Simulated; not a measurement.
**H2Se2: single points with varied inputs**

Aim: run H2Se2 under a spread of inputs, and see what each costs and gives.

Program: an electronic-structure code, Gaussian basis. Level of theory: the settings change from run to run. These are calculated values, not measurements.

## Step 1: The molecule

The structure was relaxed beforehand with PBE0-D4/def2-TZVP.

SMILES `[SeH][SeH]`, 4 atoms, charge 0, spin multiplicity 1.

Atoms are counted from 1 here; the program's logs count them from 0.

Bond lengths: Se1–Se2 2.324 Å, Se1–H3 1.473 Å, Se2–H4 1.473 Å. Angles: Se2–Se1–H3 96.5°, Se1–Se2–H4 96.5°.

## Step 2: r2SCAN50/pcseg-2

This run has a grid of angular degree 23.

The input, in.yaml:

```yaml
crystal:
  periodic: [false, false, false]
  atoms:
    - {symbol: Se, position_ang: [0.511272, -1.130505, 0.346454]}
    - {symbol: Se, position_ang: [0.482949, 1.166113, -0.010764]}
    - {symbol: H, position_ang: [-0.809206, -1.214934, 0.993381]}
    - {symbol: H, position_ang: [-0.129614, 1.119125, -1.349370]}
basis:
  gaussian: {orbitals: pcseg-2, final_grid: {core_spheres: 8, valence_spheres: 7, degree: 23}}
hamiltonian: {xc: {name: r2SCAN50}}
output: {forces: true}
```

Command:

```bash
dft run in.yaml --threads 2 --pin off --events-out ev --progress --plain --max-ram 4352MiB
```

Standard output:

```text
Functional definition: r2SCAN50
  name "r2SCAN50"
  cite "Bursch, Neugebauer, Ehlert & Grimme, J. Chem. Phys. 156, 134105 (2022) doi:10.1063/5.0086040"
  cite "Furness, Kaplan, Ning, Perdew & Sun, J. Phys. Chem. Lett. 11, 8208 (2020) doi:10.1021/acs.jpclett.0c02405"
  cite "Furness, Kaplan, Ning, Perdew & Sun, J. Phys. Chem. Lett. 11, 9248 (2020) doi:10.1021/acs.jpclett.0c03077"
  parent r2scan
  parameter a = 0.5
  parameter k0 = 0.174
  parameter k1 = 0.065
  parameter a1 = 4.9479
  exchange = (1 - a)*r2scan_x(k0 = k0, k1 = k1, a1 = a1) + a*exact_x
  correlation = r2scan_c
976 factors; their error is unknown
mean field evaluation 1: about -130731.1196 eV, gradient 6.2e0 eV
mean field evaluation 2: about -130731.2572 eV, gradient 1.6e0 eV
mean field evaluation 4: about -130731.2652 eV, gradient 1.5e-1 eV
mean field evaluation 8: about -130732.3131 eV, gradient 1.5e-1 eV
mean field evaluation 16: about -130732.3132 eV, gradient 7.3e-5 eV
mean field -130732.31316802 eV, -4804.3238953804 hartree, gradient 7.3e-5 eV, S^2 0.000000; 0 other end points of the search recorded, 0 dependent functions left out
the calculation of the forces begins
reference -130732.31317352 eV, -4804.3238955823 hartree; 35, 35 occupied and 79, 79 virtual orbitals, 976 factors
Total energy: -130732.31317352 eV, -4804.3238955823 hartree
Atom 0 at     0.511272    -1.130505     0.346454 Å, force    -0.314971     0.263597     0.105562 eV/Å
Atom 1 at     0.482949     1.166113    -0.010764 Å, force    -0.142853    -0.294725    -0.269379 eV/Å
Atom 2 at    -0.809206    -1.214934     0.993381 Å, force     0.314301     0.029648    -0.159408 eV/Å
Atom 3 at    -0.129614     1.119125    -1.349370 Å, force     0.143522     0.001479     0.323225 eV/Å
Dipole moment:    -0.192871    -0.013113    -0.069013 e Å
```

Run time: 2.4 s. Hardware: 2 threads of Arm Neoverse V2, shared host.

Largest force 0.424 eV/Å, dipole 0.99 D.

## Step 3: LC-wPBE/STO-3G

in.yaml, as its differences from that of step 2:

```diff
@@ -8,4 +8,4 @@
 basis:
-  gaussian: {orbitals: pcseg-2, final_grid: {core_spheres: 8, valence_spheres: 7, degree: 23}}
-hamiltonian: {xc: {name: r2SCAN50}}
+  gaussian: {orbitals: STO-3G}
+hamiltonian: {xc: {name: LC-wPBE}}
 output: {forces: true}
```

Launched as before.

Standard output, cut to the lines that bear on the results:

```text
Functional definition: LC-wPBE
  name "LC-wPBE"
  cite "Vydrov & Scuseria, J. Chem. Phys. 125, 234109 (2006) doi:10.1063/1.2409292"
  cite "Heyd & Scuseria, J. Chem. Phys. 120, 7274 (2004) doi:10.1063/1.1668634"
  cite "Ernzerhof & Perdew, J. Chem. Phys. 109, 3313 (1998) doi:10.1063/1.476928"
  cite "Perdew, Burke & Ernzerhof, Phys. Rev. Lett. 77, 3865 (1996) doi:10.1103/PhysRevLett.77.3865"
  parent pbe
[...]
388 factors; integrals over basis functions are off by at most 1.3e-5 eV
126 factors; integrals over basis functions are off by at most 2.7e-6 eV
[...]
mean field -129260.60174076 eV, -4750.2394979901 hartree, gradient 1.3e-5 eV, S^2 0.000000; 0 other end points of the search recorded, 0 dependent functions left out
[...]
reference -129260.60174076 eV, -4750.2394979902 hartree; 35, 35 occupied and 3, 3 virtual orbitals, 388 factors
Total energy: -129260.60174076 eV, -4750.2394979902 hartree
Atom 0 at     0.511272    -1.130505     0.346454 Å, force    -0.425055     0.084908     0.110070 eV/Å
Atom 1 at     0.482949     1.166113    -0.010764 Å, force    -0.245753    -0.130515    -0.350097 eV/Å
Atom 2 at    -0.809206    -1.214934     0.993381 Å, force     0.448916     0.114178    -0.214581 eV/Å
Atom 3 at    -0.129614     1.119125    -1.349370 Å, force     0.221893    -0.068572     0.454609 eV/Å
Dipole moment:    -0.334052    -0.022711    -0.119530 e Å
```

It took 0.6 s on 2 threads of Arm Neoverse V2, shared host.

Largest force 0.510 eV/Å, dipole 1.71 D.

## Step 4: PBE/def2-TZVPP

Options: unrestricted orbitals, the search for lower states set to light.

in.yaml, as its differences from that of step 3:

```diff
@@ -8,4 +8,6 @@
 basis:
-  gaussian: {orbitals: STO-3G}
-hamiltonian: {xc: {name: LC-wPBE}}
+  gaussian: {orbitals: def2-TZVPP}
+magnetization: {spin_polarized: true, initial_magnetization: 0}
+hamiltonian: {xc: {name: PBE}}
+scf: {lower_state_search: light}
 output: {forces: true}
```

Launched as before.

Standard output, cut to the lines that bear on the results:

```text
Functional definition: PBE
  name "PBE"
  cite "Perdew, Burke & Ernzerhof, Phys. Rev. Lett. 77, 3865 (1996) doi:10.1103/PhysRevLett.77.3865"
  parent pbe
[...]
892 factors; their error is unknown
[...]
mean field -130712.52590696 eV, -4803.5967269484 hartree, gradient 5.6e-6 eV, S^2 0.000000; 0 other end points of the search recorded, 0 dependent functions left out
[...]
reference -130712.52593686 eV, -4803.5967280473 hartree; 35, 35 occupied and 89, 89 virtual orbitals, 892 factors
Total energy: -130712.52593686 eV, -4803.5967280473 hartree
Atom 0 at     0.511272    -1.130505     0.346454 Å, force     0.264425    -0.317709    -0.060998 eV/Å
Atom 1 at     0.482949     1.166113    -0.010764 Å, force     0.125806     0.344240     0.200629 eV/Å
Atom 2 at    -0.809206    -1.214934     0.993381 Å, force    -0.265299    -0.033880     0.130244 eV/Å
Atom 3 at    -0.129614     1.119125    -1.349370 Å, force    -0.124932     0.007349    -0.269876 eV/Å
Dipole moment:    -0.159190    -0.010823    -0.056961 e Å
```

Wall time 2.3 s (2 threads of Arm Neoverse V2, shared host).

Largest force 0.418 eV/Å, dipole 0.81 D, ⟨S²⟩ 0.000.

## Step 5: RPA/def2-mTZVP

Options: atoms shaken by 0.08 Å, a point charge of 1.00 e beside it, correlated electrons set to all, high accuracy.

The input, in.yaml:

```yaml
crystal:
  periodic: [false, false, false]
  atoms:
    - {symbol: Se, position_ang: [0.544998, -1.224112, 0.504872]}
    - {symbol: Se, position_ang: [0.518817, 1.149038, 0.069970]}
    - {symbol: H, position_ang: [-0.778997, -1.345602, 0.895163]}
    - {symbol: H, position_ang: [-0.147291, 1.091274, -1.318958]}
basis:
  gaussian: {orbitals: def2-mTZVP, point_charges: [{charge: 1.00, position_ang: [3.511, -0.335, -0.093]}]}
hamiltonian: {xc: {name: PBE0}}
correlation: {method: rpa, electrons: all}
accuracy: high
```

Same command.

Standard output:

```text
Functional definition: PBE0
  name "PBE0"
  cite "Adamo & Barone, J. Chem. Phys. 110, 6158 (1999) doi:10.1063/1.478522"
  cite "Perdew, Burke & Ernzerhof, Phys. Rev. Lett. 77, 3865 (1996) doi:10.1103/PhysRevLett.77.3865"
  parent pbe
  parameter a = 0.25
  parameter kappa = 0.804
  parameter beta = 0.06672455060314922
  exchange = (1 - a)*pbe_x(kappa = kappa, mu = beta*pi^2/3) + a*exact_x
  correlation = pbe_c(beta = beta)
1333 factors; integrals over basis functions are off by at most 4.6e-9 eV
mean field evaluation 1: about -130716.2094 eV, gradient 1.1e1 eV
mean field evaluation 2: about -130716.2896 eV, gradient 1.1e1 eV
mean field evaluation 4: about -130716.6089 eV, gradient 2.4e0 eV
mean field evaluation 8: about -130716.6197 eV, gradient 3.8e-2 eV
mean field evaluation 16: about -130716.6198 eV, gradient 5.3e-6 eV
mean field -130716.61975063 eV, -4803.7471729286 hartree, gradient 5.4e-8 eV, S^2 0.000000; 0 other end points of the search recorded, 0 dependent functions left out
reference -130637.39257061 eV, -4800.8356277650 hartree; 35, 35 occupied and 43, 43 virtual orbitals, 1333 factors
Total energy: -130658.15258210 eV, -4801.5985441155 hartree
```

It took 4.8 s on 2 threads of Arm Neoverse V2, shared host.

## Step 6: B3LYP/def2-TZVPP

This run has coordinates scaled by 1.05.

The input, in.yaml:

```yaml
crystal:
  periodic: [false, false, false]
  atoms:
    - {symbol: Se, position_ang: [0.536836, -1.187030, 0.363776]}
    - {symbol: Se, position_ang: [0.507096, 1.224418, -0.011302]}
    - {symbol: H, position_ang: [-0.849667, -1.275680, 1.043050]}
    - {symbol: H, position_ang: [-0.136095, 1.175081, -1.416839]}
basis:
  gaussian: {orbitals: def2-TZVPP}
hamiltonian: {xc: {name: B3LYP}}
output: {forces: true}
```

The command is unchanged.

Standard output, cut to the lines that bear on the results:

```text
Functional definition: B3LYP
  name "B3LYP"
  cite "Stephens, Devlin, Chabalowski & Frisch, J. Phys. Chem. 98, 11623 (1994) doi:10.1021/j100096a001"
  cite "Becke, Phys. Rev. A 38, 3098 (1988) doi:10.1103/PhysRevA.38.3098"
  cite "Lee, Yang & Parr, Phys. Rev. B 37, 785 (1988) doi:10.1103/PhysRevB.37.785"
  cite "Vosko, Wilk & Nusair, Can. J. Phys. 58, 1200 (1980) doi:10.1139/p80-159"
[...]
936 factors; their error is unknown
[...]
mean field -130734.06225145 eV, -4804.3881730107 hartree, gradient 2.0e-5 eV, S^2 0.000000; 0 other end points of the search recorded, 0 dependent functions left out
[...]
reference -130734.06246027 eV, -4804.3881806846 hartree; 35, 35 occupied and 89, 89 virtual orbitals, 936 factors
Total energy: -130734.06246027 eV, -4804.3881806846 hartree
Atom 0 at     0.536836    -1.187030     0.363776 Å, force    -1.115927     0.768256     0.397178 eV/Å
Atom 1 at     0.507096     1.224418    -0.011302 Å, force    -0.511345    -0.878871    -0.979447 eV/Å
Atom 2 at    -0.849667    -1.275680     1.043050 Å, force     1.113657     0.098508    -0.555543 eV/Å
Atom 3 at    -0.136095     1.175081    -1.416839 Å, force     0.513615     0.012107     1.137812 eV/Å
Dipole moment:    -0.146028    -0.009929    -0.052251 e Å
```

Run time: 1.9 s. Hardware: 2 threads of Arm Neoverse V2, shared host.

Largest force 1.412 eV/Å, dipole 0.75 D.

## Step 7: PBE0/def2-mTZVPP

This run has atoms shaken by 0.03 Å.

The input, in.yaml:

```yaml
crystal:
  periodic: [false, false, false]
  atoms:
    - {symbol: Se, position_ang: [0.463591, -1.161669, 0.355343]}
    - {symbol: Se, position_ang: [0.514015, 1.204221, 0.028446]}
    - {symbol: H, position_ang: [-0.811391, -1.173622, 1.105231]}
    - {symbol: H, position_ang: [-0.164662, 1.151732, -1.330227]}
basis:
  gaussian: {orbitals: def2-mTZVPP}
hamiltonian: {xc: {name: PBE0}}
output: {forces: true}
```

The command is unchanged.

Standard output, cut to the lines that bear on the results:

```text
Functional definition: PBE0
  name "PBE0"
  cite "Adamo & Barone, J. Chem. Phys. 110, 6158 (1999) doi:10.1063/1.478522"
  cite "Perdew, Burke & Ernzerhof, Phys. Rev. Lett. 77, 3865 (1996) doi:10.1103/PhysRevLett.77.3865"
  parent pbe
[...]
752 factors; integrals over basis functions are off by at most 1.5e-3 eV
[...]
mean field -130716.40114590 eV, -4803.7391393529 hartree, gradient 5.7e-5 eV, S^2 0.000000; 0 other end points of the search recorded, 0 dependent functions left out
[...]
reference -130716.40116687 eV, -4803.7391401235 hartree; 35, 35 occupied and 47, 47 virtual orbitals, 752 factors
Total energy: -130716.40116687 eV, -4803.7391401235 hartree
Atom 0 at     0.463591    -1.161669     0.355343 Å, force    -0.130104     0.553181     0.080645 eV/Å
Atom 1 at     0.514015     1.204221     0.028446 Å, force    -0.439455    -0.645617    -0.825653 eV/Å
Atom 2 at    -0.811391    -1.173622     1.105231 Å, force     0.154934    -0.012782    -0.109236 eV/Å
Atom 3 at    -0.164662     1.151732    -1.330227 Å, force     0.414625     0.105218     0.854244 eV/Å
Dipole moment:    -0.204077    -0.003269    -0.057711 e Å
```

Wall time 1.3 s (2 threads of Arm Neoverse V2, shared host).

Largest force 1.137 eV/Å, dipole 1.02 D.

## Step 8: SPW92/6-31G*

This run has atoms shaken by 0.08 Å.

The input, in.yaml:

```yaml
crystal:
  periodic: [false, false, false]
  atoms:
    - {symbol: Se, position_ang: [0.475373, -1.214449, 0.327036]}
    - {symbol: Se, position_ang: [0.614573, 1.153924, -0.017817]}
    - {symbol: H, position_ang: [-0.879266, -1.281290, 0.873771]}
    - {symbol: H, position_ang: [-0.246396, 0.885999, -1.325306]}
basis:
  gaussian: {orbitals: "6-31G*"}
hamiltonian: {xc: {name: SPW92}}
```

The command is unchanged.

Standard output:

```text
Functional definition: SPW92
  name "SPW92"
  cite "Dirac, Proc. Camb. Phil. Soc. 26, 376 (1930) doi:10.1017/S0305004100016108"
  cite "Slater, Phys. Rev. 81, 385 (1951) doi:10.1103/PhysRev.81.385"
  cite "Perdew & Wang, Phys. Rev. B 45, 13244 (1992) doi:10.1103/PhysRevB.45.13244"
  exchange = slater_x
  correlation = pw_c
832 factors; their error is unknown
mean field evaluation 1: about -130529.1602 eV, gradient 1.5e1 eV
mean field evaluation 2: about -130529.2708 eV, gradient 1.0e1 eV
mean field evaluation 4: about -130529.5653 eV, gradient 8.7e-1 eV
mean field evaluation 8: about -130529.5028 eV, gradient 3.5e-2 eV
mean field -130529.50281129 eV, -4796.8707522401 hartree, gradient 4.3e-5 eV, S^2 0.000000; 0 other end points of the search recorded, 0 dependent functions left out
reference -130529.50283709 eV, -4796.8707531884 hartree; 35, 35 occupied and 39, 39 virtual orbitals, 832 factors
Total energy: -130529.50283709 eV, -4796.8707531884 hartree
```

Run time: 0.4 s. Hardware: 2 threads of Arm Neoverse V2, shared host.

## Step 9: B2GP-PLYP/x2c-TZVPPall

This run has unrestricted orbitals, atoms shaken by 0.03 Å, high accuracy.

The input, in.yaml:

```yaml
crystal:
  periodic: [false, false, false]
  atoms:
    - {symbol: Se, position_ang: [0.474222, -1.113887, 0.377653]}
    - {symbol: Se, position_ang: [0.463826, 1.159186, 0.020978]}
    - {symbol: H, position_ang: [-0.820808, -1.217515, 1.001399]}
    - {symbol: H, position_ang: [-0.103809, 1.151424, -1.346443]}
basis:
  gaussian: {orbitals: x2c-TZVPPall}
magnetization: {spin_polarized: true, initial_magnetization: 0}
hamiltonian: {xc: {name: B2GP-PLYP}}
accuracy: high
output: {forces: true}
```

The command is unchanged.

Standard output, cut to the lines that bear on the results:

```text
Functional definition: B2GP-PLYP
  name "B2GP-PLYP"
  cite "Karton, Tarnopolsky, Lamère, Schatz & Martin, J. Phys. Chem. A 112, 12868 (2008) doi:10.1021/jp801805p"
  cite "Becke, Phys. Rev. A 38, 3098 (1988) doi:10.1103/PhysRevA.38.3098"
  cite "Lee, Yang & Parr, Phys. Rev. B 37, 785 (1988) doi:10.1103/PhysRevB.37.785"
[...]
1871 factors; integrals over basis functions are off by at most 4.5e-9 eV
[...]
mean field -132237.86961625 eV, -4859.6520743497 hartree, gradient 5.7e-8 eV, S^2 0.000000; 0 other end points of the search recorded, 0 dependent functions left out
18 core orbitals not correlated: weight in the atoms' cores, before any rotation towards them, 1.000 or more for the frozen orbitals, at most 0.000 for the correlated occupied ones
reference -132237.86963108 eV, -4859.6520748947 hartree; 17, 17 occupied and 89, 89 virtual orbitals, 1871 factors
second order -17.42950021 eV of doubles, -0.00000000 eV of singles
[...]
Total energy: -132244.14425115 eV, -4859.8826629295 hartree
Relativity: scalar
Atom 0 at     0.474222    -1.113887     0.377653 Å, force     0.469913    -0.364480    -0.188377 eV/Å
Atom 1 at     0.463826     1.159186     0.020978 Å, force    -0.143685     0.402563    -0.351088 eV/Å
Atom 2 at    -0.820808    -1.217515     1.001399 Å, force    -0.448761     0.028388     0.183745 eV/Å
Atom 3 at    -0.103809     1.151424    -1.346443 Å, force     0.122533    -0.066472     0.355720 eV/Å
Dipole moment:    -0.154298    -0.011987    -0.055077 e Å
```

Run time: 33 s. Hardware: 2 threads of Arm Neoverse V2, shared host; peak memory 0.89 GiB.

Largest force 0.624 eV/Å, dipole 0.79 D, ⟨S²⟩ 0.000.

## Step 10: r2SCAN50/aug-cc-pVTZ

This run has D3(BJ) with three-body dispersion, high accuracy.

The input, in.yaml:

```yaml
crystal:
  periodic: [false, false, false]
  atoms:
    - {symbol: Se, position_ang: [0.511272, -1.130505, 0.346454]}
    - {symbol: Se, position_ang: [0.482949, 1.166113, -0.010764]}
    - {symbol: H, position_ang: [-0.809206, -1.214934, 0.993381]}
    - {symbol: H, position_ang: [-0.129614, 1.119125, -1.349370]}
basis:
  gaussian: {orbitals: aug-cc-pVTZ}
hamiltonian: {xc: {name: r2SCAN50}, dispersion: d3bjatm}
accuracy: high
output: {forces: true}
```

The command is unchanged.

Standard output, cut to the lines that bear on the results:

```text
Functional definition: r2SCAN50
  name "r2SCAN50"
  cite "Bursch, Neugebauer, Ehlert & Grimme, J. Chem. Phys. 156, 134105 (2022) doi:10.1063/5.0086040"
  cite "Furness, Kaplan, Ning, Perdew & Sun, J. Phys. Chem. Lett. 11, 8208 (2020) doi:10.1021/acs.jpclett.0c02405"
  cite "Furness, Kaplan, Ning, Perdew & Sun, J. Phys. Chem. Lett. 11, 9248 (2020) doi:10.1021/acs.jpclett.0c03077"
  parent r2scan
[...]
2396 factors; integrals over basis functions are off by at most 4.3e-9 eV
[...]
mean field -130733.17632259 eV, -4804.3556157257 hartree, gradient 3.5e-8 eV, S^2 0.000000; 0 other end points of the search recorded, 0 dependent functions left out
[...]
reference -130733.17632354 eV, -4804.3556157604 hartree; 35, 35 occupied and 129, 129 virtual orbitals, 2396 factors
Total energy: -130733.20525170 eV, -4804.3566788507 hartree
Atom 0 at     0.511272    -1.130505     0.346454 Å, force    -0.319934     0.294923     0.103493 eV/Å
Atom 1 at     0.482949     1.166113    -0.010764 Å, force    -0.144199    -0.326478    -0.269568 eV/Å
Atom 2 at    -0.809206    -1.214934     0.993381 Å, force     0.318043     0.027072    -0.159389 eV/Å
Atom 3 at    -0.129614     1.119125    -1.349370 Å, force     0.146090     0.004483     0.325464 eV/Å
Dipole moment:    -0.173770    -0.011814    -0.062178 e Å
```

Wall time 28 s (2 threads of Arm Neoverse V2, shared host); peak memory 0.76 GiB.

Largest force 0.447 eV/Å, dipole 0.89 D.

## Step 11: The runs in one table

```
                 level  charge  multiplicity              geometry  functions  energy (eV)   time
      r2SCAN50/pcseg-2       0             1               relaxed        114  -130732.313  2.4 s
        LC-wPBE/STO-3G       0             1               relaxed         38  -129260.602  0.6 s
        PBE/def2-TZVPP       0             1               relaxed        124  -130712.526  2.3 s
        RPA/def2-mTZVP       0             1  shaken, point charge         78  -130658.153  4.8 s
      B3LYP/def2-TZVPP       0             1                scaled        124  -130734.062  1.9 s
      PBE0/def2-mTZVPP       0             1                shaken         82  -130716.401  1.3 s
          SPW92/6-31G*       0             1                shaken         68  -130529.503  0.4 s
B2GP-PLYP/x2c-TZVPPall       0             1                shaken        124  -132244.144   33 s
  r2SCAN50/aug-cc-pVTZ       0             1               relaxed        164  -130733.205   28 s
```

## Step 12: Results

| quantity | value |
| --- | --- |
| runs | 9 |
| quickest | SPW92/6-31G*, 0.4 s |
| slowest | B2GP-PLYP/x2c-TZVPPall, 33 s |
| spread of total energies, same state and geometry | 1472.6 eV |
| dipole, same state and geometry | 0.81 to 1.71 D |

In words: Run time spans a factor of 83, from SPW92/6-31G* to B2GP-PLYP/x2c-TZVPPall. Total energies of the same state differ by 1473 eV between levels, so only differences within one level mean anything. At the PBE0-D4/def2-TZVP geometry and in the same state, other levels leave forces up to 0.51 eV/Å (LC-wPBE/STO-3G), against 1.4 eV/Å where the atoms were moved. The dipole changes by 110 % between the lowest and highest value.
